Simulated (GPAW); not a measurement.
Crystal: As2Se.

```
CELL_PARAMETERS angstrom
-3.52942 3.52942 2.65357
3.52942 -3.52942 2.65357
3.52942 3.52942 -2.65357
ATOMIC_POSITIONS crystal
Se 0.25000 0.75000 0.50000
Se 0.50000 0.50000 0.00000
As 0.87500 0.12500 0.25000
As 0.87500 0.62500 0.75000
As 0.37500 0.12500 0.25000
As 0.87500 0.12500 0.75000
```

The cell comes from a database or a generator and needn't be the stable form of this composition.

- Program: GPAW 26.7.0
- Task: relaxation of cell and atoms
- Functional: PBEsol
- Dispersion: D4
- Potentials or basis: PAW data sets generated in the run's folder for this functional
- Cutoff: 600 eV
- Basis: pw
- k mesh: 5 × 5 × 5
- Occupations: fermi-dirac, width 0.05 eV
- Spin: no spin polarisation

At the start: pressure -4.9 GPa; volume 22.04 Å³/atom.

How do energy, volume and symmetry change on relaxing?

Over 8 steps the energy falls by 23.6 meV/atom and the volume is 20.58 Å³/atom (-6.6 %); space group I4_1/amd (No. 141, to 0.05 Å).

The path:
```tsv
step	energy change (eV)	largest force (eV/Å)	pressure (GPa)	volume (Å³)
1	0.0000	0.0000	-4.87	132.22
2	-0.0185	0.0000	-4.56	131.59
3	-0.1327	0.0000	0.42	123.31
4	-0.1339	0.0000	-0.04	123.94
5	-0.1344	0.0000	-0.10	124.01
6	-0.1388	0.0001	-0.46	124.27
7	-0.1408	0.0000	-0.38	123.96
8	-0.1416	0.0001	-0.12	123.45
```

Final structure:
```
Se As
1.0
    -3.42453    3.42453    2.63168
     3.42453   -3.42453    2.63168
     3.42453    3.42453   -2.63168
Se As
2 4
Direct
  0.25000 0.75000 0.50000
  0.50000 0.50000 0.00000
  0.87500 0.12500 0.25000
  0.87500 0.62500 0.75000
  0.37500 0.12500 0.25000
  0.87500 0.12500 0.75000
```

Caveat: the real-space grid changes only in steps as the cell moves; pairwise dispersion overbinds metals, which lowers pressure and volume.

Timing: the PBEsol+D4 cell relaxation behind this (6 atoms in its input) took 4.7 min (wall time) on one thread of Intel Xeon 6975P-C (Granite Rapids). The host was shared, so the time is rough.
